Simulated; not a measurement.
# BH₁₀NSi₃: one molecule under many settings, part 2 of 2

Gaussian basis; the settings change from run to run.

## Step 9: r2SCAN/6-31G*

Options: density fitting with cc-pVTZ-jkfit, D3(BJ) dispersion, the search for lower states set to full.

in.yaml

```yaml
crystal:
  periodic: [false, false, false]
  atoms:
    - {symbol: B, position_ang: [0.245933, 1.109227, 1.227197]}
    - {symbol: N, position_ang: [-0.345644, -0.065459, 0.728969]}
    - {symbol: Si, position_ang: [-1.159947, -1.168400, 1.826894]}
    - {symbol: Si, position_ang: [-0.257088, -0.491097, -0.977897]}
    - {symbol: Si, position_ang: [1.290422, 0.826154, -2.135271]}
    - {symbol: H, position_ang: [0.162554, 1.374166, 2.394292]}
    - {symbol: H, position_ang: [0.834728, 1.847859, 0.484960]}
    - {symbol: H, position_ang: [-2.259440, -1.833867, 1.079719]}
    - {symbol: H, position_ang: [-0.219039, -2.213227, 2.306460]}
    - {symbol: H, position_ang: [-1.703968, -0.412067, 2.978519]}
    - {symbol: H, position_ang: [-1.610961, -0.371130, -1.587723]}
    - {symbol: H, position_ang: [0.125306, -1.929690, -1.068366]}
    - {symbol: H, position_ang: [1.405337, 0.267335, -3.511322]}
    - {symbol: H, position_ang: [0.845510, 2.240058, -2.234442]}
    - {symbol: H, position_ang: [2.624599, 0.769536, -1.482588]}
basis:
  gaussian: {orbitals: "6-31G*", fitting: {mean_field: cc-pVTZ-jkfit}}
hamiltonian: {xc: {name: r2SCAN}, dispersion: d3bj}
scf: {lower_state_search: full}
output: {forces: true}
```

Started as:

```sh
> dft run in.yaml --threads 4 --pin off --events-out ev --progress --plain --max-ram 11315MiB
```

Standard output (excerpt; [...] marks lines left out):

```text
Warning: the engine holds no damping parameters fitted to this dispersion correction and functional, so the run takes those fitted to r2scan beside the three-body term, which d3bj leaves out (hamiltonian.dispersion, under Limitations)
Functional definition: r2SCAN
  name "r2SCAN"
  cite "Furness, Kaplan, Ning, Perdew & Sun, J. Phys. Chem. Lett. 11, 8208 (2020) doi:10.1021/acs.jpclett.0c02405"
  cite "Furness, Kaplan, Ning, Perdew & Sun, J. Phys. Chem. Lett. 11, 9248 (2020) doi:10.1021/acs.jpclett.0c03077"
  parent r2scan
[...]
821 factors; integrals over basis functions are off by at most 1.6e-1 eV
[...]
mean field -25958.21677484 eV, -953.9468713642 hartree, gradient 1.3e-5 eV, S^2 0.000000; 0 other end points of the search recorded, 0 dependent functions left out
[...]
reference -25958.21678817 eV, -953.9468718541 hartree; 32, 32 occupied and 75, 75 virtual orbitals, 821 factors
Total energy: -25958.33694568 eV, -953.9512875610 hartree
[...]
Atom 4 at     1.290422     0.826154    -2.135271 Å, force    -0.073718    -0.063598     0.027252 eV/Å
Atom 5 at     0.162554     1.374166     2.394292 Å, force    -0.001391     0.017089     0.061971 eV/Å
Atom 6 at     0.834728     1.847859     0.484960 Å, force     0.031575     0.044612    -0.021265 eV/Å
Atom 7 at    -2.259440    -1.833867     1.079719 Å, force    -0.041057    -0.032103     0.003505 eV/Å
Atom 8 at    -0.219039    -2.213227     2.306460 Å, force     0.015397    -0.051048     0.029700 eV/Å
Atom 9 at    -1.703968    -0.412067     2.978519 Å, force    -0.022047    -0.001296     0.037785 eV/Å
Atom 10 at    -1.610961    -0.371130    -1.587723 Å, force    -0.052349    -0.018971    -0.036625 eV/Å
Atom 11 at     0.125306    -1.929690    -1.068366 Å, force     0.002238    -0.056315    -0.023499 eV/Å
Atom 12 at     1.405337     0.267335    -3.511322 Å, force     0.020597    -0.008681    -0.060065 eV/Å
Atom 13 at     0.845510     2.240058    -2.234442 Å, force     0.000962     0.051914    -0.016053 eV/Å
Atom 14 at     2.624599     0.769536    -1.482588 Å, force     0.053565     0.005705     0.008991 eV/Å
Dipole moment:    -0.078947    -0.137515    -0.031336 e Å
```

Run time: 2.6 s. Hardware: 4 threads of Arm Neoverse V1, shared host.

Largest force 0.327 eV/Å, dipole 0.78 D.

## Step 10: B2PLYP/6-31++G**

This run has charge +1, multiplicity 2, density fitting with cc-pVTZ-jkfit, the search for lower states set to full.

in.yaml: that of step 9 with these lines changed.

```diff
@@ -19,5 +19,6 @@
 basis:
-  gaussian: {orbitals: "6-31G*", fitting: {mean_field: cc-pVTZ-jkfit}}
-hamiltonian: {xc: {name: r2SCAN}, dispersion: d3bj}
+  gaussian: {orbitals: "6-31++G**", fitting: {mean_field: cc-pVTZ-jkfit}}
+total_charge: 1
+magnetization: {spin_polarized: true, initial_magnetization: 1}
+hamiltonian: {xc: {name: B2PLYP}}
 scf: {lower_state_search: full}
-output: {forces: true}
```

Same command.

Standard output (excerpt; [...] marks lines left out):

```text
Functional definition: B2PLYP
  name "B2PLYP"
  cite "Grimme, J. Chem. Phys. 124, 034108 (2006) doi:10.1063/1.2148954"
  cite "Becke, Phys. Rev. A 38, 3098 (1988) doi:10.1103/PhysRevA.38.3098"
  cite "Lee, Yang & Parr, Phys. Rev. B 37, 785 (1988) doi:10.1103/PhysRevB.37.785"
[...]
821 factors; integrals over basis functions are off by at most 1.6e-1 eV
[...]
mean field -25934.17157485 eV, -953.0632265628 hartree, gradient 2.3e-6 eV, S^2 0.764357; 8 other end points of the search recorded, 0 dependent functions left out
17 core orbitals not correlated: weight in the atoms' cores, before any rotation towards them, 1.000 or more for the frozen orbitals, at most 0.000 for the correlated occupied ones
reference -25934.17184838 eV, -953.0632366149 hartree; 15, 14 occupied and 135, 136 virtual orbitals, 821 factors
second order -17.80946489 eV of doubles, -0.00000000 eV of singles
Total energy: -25938.98040390 eV, -953.2399477709 hartree
```

Run time: 26 s. Hardware: 4 threads of Arm Neoverse V1, shared host; peak memory 0.66 GiB.

⟨S²⟩ 0.764.

## Step 11: All runs side by side

| level | charge | multiplicity | geometry | functions | energy (eV) | time |
| --- | --- | --- | --- | --- | --- | --- |
| RPA/def2-SVPD | 0 | 1 | relaxed | 192 | -25917.301 | 4.4 s |
| SPW92/STO-3G | 1 | 2 | shaken | 47 | -25531.533 | 0.85 s |
| revPBE/aug-pcseg-2 | 0 | 1 | relaxed | 472 | -25959.820 | 9.5 s |
| B97/cc-pVTZ-DK | 0 | 1 | relaxed | 302 | -26011.985 | 31 s |
| MP2/6-31G | 0 | 1 | scaled | 77 | -25900.239 | 1.2 s |
| SPW92/6-31G | 0 | 1 | shaken | 77 | -25841.015 | 1.1 s |
| revPBE0/def2-mTZVPP | 0 | 1 | relaxed | 174 | -25960.071 | 3.5 s |
| r2SCAN/6-31G* | 0 | 1 | relaxed | 107 | -25958.337 | 2.6 s |
| B2PLYP/6-31++G** | 1 | 2 | relaxed | 167 | -25938.980 | 26 s |

## Step 12: Summary of results

This closing draws on all 2 parts.

```
                                         quantity                 value
                                             runs                     9
                                         quickest  SPW92/STO-3G, 0.85 s
                                          slowest  B97/cc-pVTZ-DK, 31 s
spread of total energies, same state and geometry               94.7 eV
                  dipole, same state and geometry        0.64 to 0.78 D
```

Run time spans a factor of 36, from SPW92/STO-3G to B97/cc-pVTZ-DK. The jobs differ in tasks and options as well as level. Some of these runs are scalar-relativistic and others not, which shifts the totals of all-electron atoms past neon by eV; core potentials, where a basis has them, take the core out of the total altogether. At the PBE0-D4/def2-TZVP geometry and in the same state, runs without warnings or point charges leave forces up to 0.34 eV/Å (B97/cc-pVTZ-DK), against 2.9 eV/Å where the atoms were moved. At that geometry and state the dipole changes by 22 % between the lowest and highest value.
